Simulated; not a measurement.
# SnSe: freezing in a mode, part 2 of 2

The task, for SnSe: trace the energy along mode 7.

DFT LDA, scalar-relativistic, plane waves, PAW. Earlier steps stand in the parts before.

## Step 9: At x = 0.250 Å

Contents of input.yaml:

```yaml
crystal:
  lattice:
    - [4.1898989384, 0.0, 0.0]
    - [0.0, 4.1898989384, 0.0]
    - [0.0, 0.0, 21.9592458066]
  atoms:
    - { symbol: Sn, position: [0.4719722751, -0.0280277249, 0.1890816672] }
    - { symbol: Sn, position: [0.4999919846, -8.0154e-06, 0.6890816672] }
    - { symbol: Sn, position: [-0.0280277249, 0.4719722751, 0.3109183328] }
    - { symbol: Sn, position: [-8.0154e-06, 0.4999919846, 0.8109183328] }
    - { symbol: Se, position: [0.5421911597, 0.0421911597, 0.3108891074] }
    - { symbol: Se, position: [0.4999524465, -4.75535e-05, 0.8108891074] }
    - { symbol: Se, position: [0.0421911597, 0.5421911597, 0.1891108926] }
    - { symbol: Se, position: [-4.75535e-05, 0.4999524465, 0.6891108926] }
basis:
  ecutwfc: 420
kpoints:
  mp_grid: { grid: [6, 6, 2] }
hamiltonian:
  xc: lda
scf:
  occupations: { method: gaussian, width: 0.05 }
output:
  forces: true
  stress: true
  eigenvalues: true
```

The run is started by

```
$ dft run input.yaml --threads 2 --pin off --max-ram 5120MiB --backend cpu --events-out ev --progress --plain --runs-dir out
```

The log of the run (excerpt; [...] marks lines left out):

```text
Warning: RAYON_NUM_THREADS=2 ignored (pool sized by the plan → 2); use --threads N
[...]
Pseudopotentials: kind: paw
Pseudopotential: Sn, paw, valence charge 14, recommended cutoff 420 eV (normal), Sn.paw
Pseudopotential: Se, paw, valence charge 16, recommended cutoff 420 eV (normal), Se.paw
Functional definition: SPW92
[...]
Crystal: 8 atoms, lattice volume = 385.500 Å³
Basis set: ecut = 420 eV, 7445 PW (Γ)
Bands: 72, of which v1, the nominal top of the filled ones, is band 60 counted from 1 (59 counted from 0)
Symmetry: 4 space group operations
Space group: Aem2 (ITA 39), of the structure as read, at distance tolerance 7.3e-5 Å
k-points: 26 of 72 (time reversal used)
[...]
SCF iter   1: F=—  HF=-45053.381550 eV  |F-HF|=—  |Δ(HF+E_count)|=         —  Δρ=4.31e-3  dr2=8.01e-2  ethr=1.77e-3  ⟨swp⟩=7.2  Hψ=7608  notcnv=0  defer=6
[...]
SCF iter   7: F=-45053.349975 eV  HF=-45053.349975 eV  |F-HF|=7.31e-9  |Δ(HF+E_count)|=   6.09e-8  Δρ=3.09e-6  dr2=3.03e-8  ethr=8.33e-11  ⟨swp⟩=9.9  Hψ=9120  notcnv=0
[...]
SCF converged after 7 iterations
Free energy (F): -45053.349975 eV
[...]
E sigma→0 (E₀):  -45053.349975 eV
Fermi energy:    3.441564 eV
[...]
--- Forces (eV/Å), atoms counted from 1 ---
  atom   1  Sn     0.77141859     0.77141859    -0.12544742
  atom   2  Sn    -0.00002561    -0.00002561    -0.00118329
  atom   3  Sn     0.77141859     0.77141859     0.12544742
  atom   4  Sn    -0.00002561    -0.00002561     0.00118329
  atom   5  Se    -0.77141876    -0.77141876    -0.01633241
  atom   6  Se     0.00001777     0.00001777     0.00152634
  atom   7  Se    -0.77141876    -0.77141876     0.01633241
  atom   8  Se     0.00001777     0.00001777    -0.00152634
[...]
--- Stress (GPa, compression-positive) ---
        1.157417       1.060534       0.000000
        1.060534       1.157417       0.000000
        0.000000       0.000000       0.121935
  P = ⅓ Tr σ = 0.8123 GPa (8.123 kbar)
--- Band table (eV; the first three rows and the last of 26) ---
[...]
```

It took 27 s on 2 threads of Intel Xeon at 2.70GHz, shared host; peak memory 0.88 GiB.

## Step 10: x = 0.150 Å

Contents of input.yaml:

```yaml
crystal:
  lattice:
    - [4.1898989384, 0.0, 0.0]
    - [0.0, 4.1898989384, 0.0]
    - [0.0, 0.0, 21.9592458066]
  atoms:
    - { symbol: Sn, position: [0.4831833651, -0.0168166349, 0.1890816672] }
    - { symbol: Sn, position: [0.4999951908, -4.8092e-06, 0.6890816672] }
    - { symbol: Sn, position: [-0.0168166349, 0.4831833651, 0.3109183328] }
    - { symbol: Sn, position: [-4.8092e-06, 0.4999951908, 0.8109183328] }
    - { symbol: Se, position: [0.5253146958, 0.0253146958, 0.3108891074] }
    - { symbol: Se, position: [0.4999714679, -2.85321e-05, 0.8108891074] }
    - { symbol: Se, position: [0.0253146958, 0.5253146958, 0.1891108926] }
    - { symbol: Se, position: [-2.85321e-05, 0.4999714679, 0.6891108926] }
basis:
  ecutwfc: 420
kpoints:
  mp_grid: { grid: [6, 6, 2] }
hamiltonian:
  xc: lda
scf:
  occupations: { method: gaussian, width: 0.05 }
output:
  forces: true
  stress: true
  eigenvalues: true
```

The run is started by

```
$ dft run input.yaml --threads 2 --pin off --max-ram 5120MiB --backend cpu --events-out ev --progress --plain --runs-dir out
```

The log of the run (excerpt; [...] marks lines left out):

```text
[...]
SCF converged after 7 iterations
Free energy (F): -45053.558405 eV
[...]
E sigma→0 (E₀):  -45053.558405 eV
Fermi energy:    3.431325 eV
[...]
--- Forces (eV/Å), atoms counted from 1 ---
  atom   1  Sn     0.19566452     0.19566452    -0.04995511
  atom   2  Sn    -0.00001742    -0.00001742    -0.00117552
  atom   3  Sn     0.19566452     0.19566452     0.04995511
  atom   4  Sn    -0.00001742    -0.00001742     0.00117552
  atom   5  Se    -0.19567889    -0.19567889    -0.00718991
  atom   6  Se     0.00002214     0.00002214     0.00153464
  atom   7  Se    -0.19567889    -0.19567889     0.00718991
  atom   8  Se     0.00002214     0.00002214    -0.00153464
[...]
--- Stress (GPa, compression-positive) ---
        0.364814       0.325734       0.000000
        0.325734       0.364814       0.000000
        0.000000       0.000000       0.048219
  P = ⅓ Tr σ = 0.2593 GPa (2.593 kbar)
--- Band table (eV; the first three rows and the last of 26) ---
[...]
```

Run time: 26 s. Hardware: 2 threads of Intel Xeon at 2.70GHz, shared host; peak memory 0.89 GiB.

## Step 11: Point x = 0.050 Å

Contents of input.yaml:

```yaml
crystal:
  lattice:
    - [4.1898989384, 0.0, 0.0]
    - [0.0, 4.1898989384, 0.0]
    - [0.0, 0.0, 21.9592458066]
  atoms:
    - { symbol: Sn, position: [0.494394455, -0.005605545, 0.1890816672] }
    - { symbol: Sn, position: [0.4999983969, -1.6031e-06, 0.6890816672] }
    - { symbol: Sn, position: [-0.005605545, 0.494394455, 0.3109183328] }
    - { symbol: Sn, position: [-1.6031e-06, 0.4999983969, 0.8109183328] }
    - { symbol: Se, position: [0.5084382319, 0.0084382319, 0.3108891074] }
    - { symbol: Se, position: [0.4999904893, -9.5107e-06, 0.8108891074] }
    - { symbol: Se, position: [0.0084382319, 0.5084382319, 0.1891108926] }
    - { symbol: Se, position: [-9.5107e-06, 0.4999904893, 0.6891108926] }
basis:
  ecutwfc: 420
kpoints:
  mp_grid: { grid: [6, 6, 2] }
hamiltonian:
  xc: lda
scf:
  occupations: { method: gaussian, width: 0.05 }
output:
  forces: true
  stress: true
  eigenvalues: true
```

The run is started by

```
$ dft run input.yaml --threads 2 --pin off --max-ram 5120MiB --backend cpu --events-out ev --progress --plain --runs-dir out
```

The log of the run (excerpt; [...] marks lines left out):

```text
Warning: RAYON_NUM_THREADS=2 ignored (pool sized by the plan → 2); use --threads N
[...]
Pseudopotentials: kind: paw
Pseudopotential: Sn, paw, valence charge 14, recommended cutoff 420 eV (normal), Sn.paw
Pseudopotential: Se, paw, valence charge 16, recommended cutoff 420 eV (normal), Se.paw
Functional definition: SPW92
[...]
Crystal: 8 atoms, lattice volume = 385.500 Å³
Basis set: ecut = 420 eV, 7445 PW (Γ)
Bands: 72, of which v1, the nominal top of the filled ones, is band 60 counted from 1 (59 counted from 0)
Symmetry: 4 space group operations
Space group: Aem2 (ITA 39), of the structure as read, at distance tolerance 7.3e-5 Å
k-points: 26 of 72 (time reversal used)
[...]
SCF iter   1: F=—  HF=-45053.628843 eV  |F-HF|=—  |Δ(HF+E_count)|=         —  Δρ=4.18e-3  dr2=7.73e-2  ethr=1.77e-3  ⟨swp⟩=7.2  Hψ=7234  notcnv=0  defer=2
[...]
SCF iter   7: F=-45053.595890 eV  HF=-45053.595890 eV  |F-HF|=2.18e-8  |Δ(HF+E_count)|=   1.19e-7  Δρ=5.23e-6  dr2=8.76e-8  ethr=8.33e-11  ⟨swp⟩=9.8  Hψ=10035  notcnv=0
[...]
SCF converged after 7 iterations
Free energy (F): -45053.595890 eV
[...]
E sigma→0 (E₀):  -45053.595890 eV
Fermi energy:    3.423795 eV
[...]
--- Forces (eV/Å), atoms counted from 1 ---
  atom   1  Sn     0.01279409     0.01279409    -0.00697100
  atom   2  Sn    -0.00000646    -0.00000646    -0.00115786
  atom   3  Sn     0.01279409     0.01279409     0.00697100
  atom   4  Sn    -0.00000646    -0.00000646     0.00115786
  atom   5  Se    -0.01280699    -0.01280699     0.00040374
  atom   6  Se     0.00001359     0.00001359     0.00150950
  atom   7  Se    -0.01280699    -0.01280699    -0.00040374
  atom   8  Se     0.00001359     0.00001359    -0.00150950
[...]
--- Stress (GPa, compression-positive) ---
        0.037619       0.032284       0.000000
        0.032284       0.037619       0.000000
        0.000000       0.000000       0.008917
  P = ⅓ Tr σ = 0.0281 GPa (0.281 kbar)
--- Band table (eV; the first three rows and the last of 26) ---
[...]
```

Run time: 28 s. Hardware: 2 threads of Intel Xeon at 2.70GHz, shared host; peak memory 0.88 GiB.

## Step 12: Results of the scan

The scan, with free energies counted from the undisturbed cell:

```
 x (Å)  ΔE (meV/cell)  force along the mode (eV/Å)  pressure (GPa)  gap on the mesh (eV)
-0.400         1432.2                       13.780             2.7                  1.44
-0.200          109.2                        1.988             0.5                  1.47
 0.000            0.0                        0.000             0.0                  1.46
 0.050            1.1                       -0.060             0.0                  1.47
 0.100            9.3                       -0.317             0.1                  1.47
 0.150           38.6                       -0.921             0.3                  1.47
 0.250          247.0                       -3.631             0.8                  1.47
 0.300          484.2                       -5.993             1.3                  1.47
 0.350          861.6                       -9.278             1.9                  1.47
```

Not run, since symmetry makes them alike: 0.400 repeats -0.400, -0.300 repeats 0.300, 0.200 repeats -0.200, -0.100 repeats 0.100. Energy, pressure and gap are the same there.

## Step 13: Results

The summary covers parts 1 to 2.

| quantity | value |
| --- | --- |
| harmonic wavenumber of the mode | 23 cm⁻¹ |
| the same from the force at an amplitude of 0.050 Å | 35 cm⁻¹ |

In words: The force at the smallest amplitude gives 35 cm⁻¹ against 23 cm⁻¹ from the phonon run; the difference shows that the curve is already anharmonic at that amplitude. No sampled point lies below the undisturbed cell. The gap on the mesh stays between 1.44 and 1.47 eV. The cell holds empty space of several Å, a single layer or slab in vacuum, so volume, pressure and the long edge depend on that space.

Spin-orbit coupling is left out, though the cell holds Sn; it can move the gap.
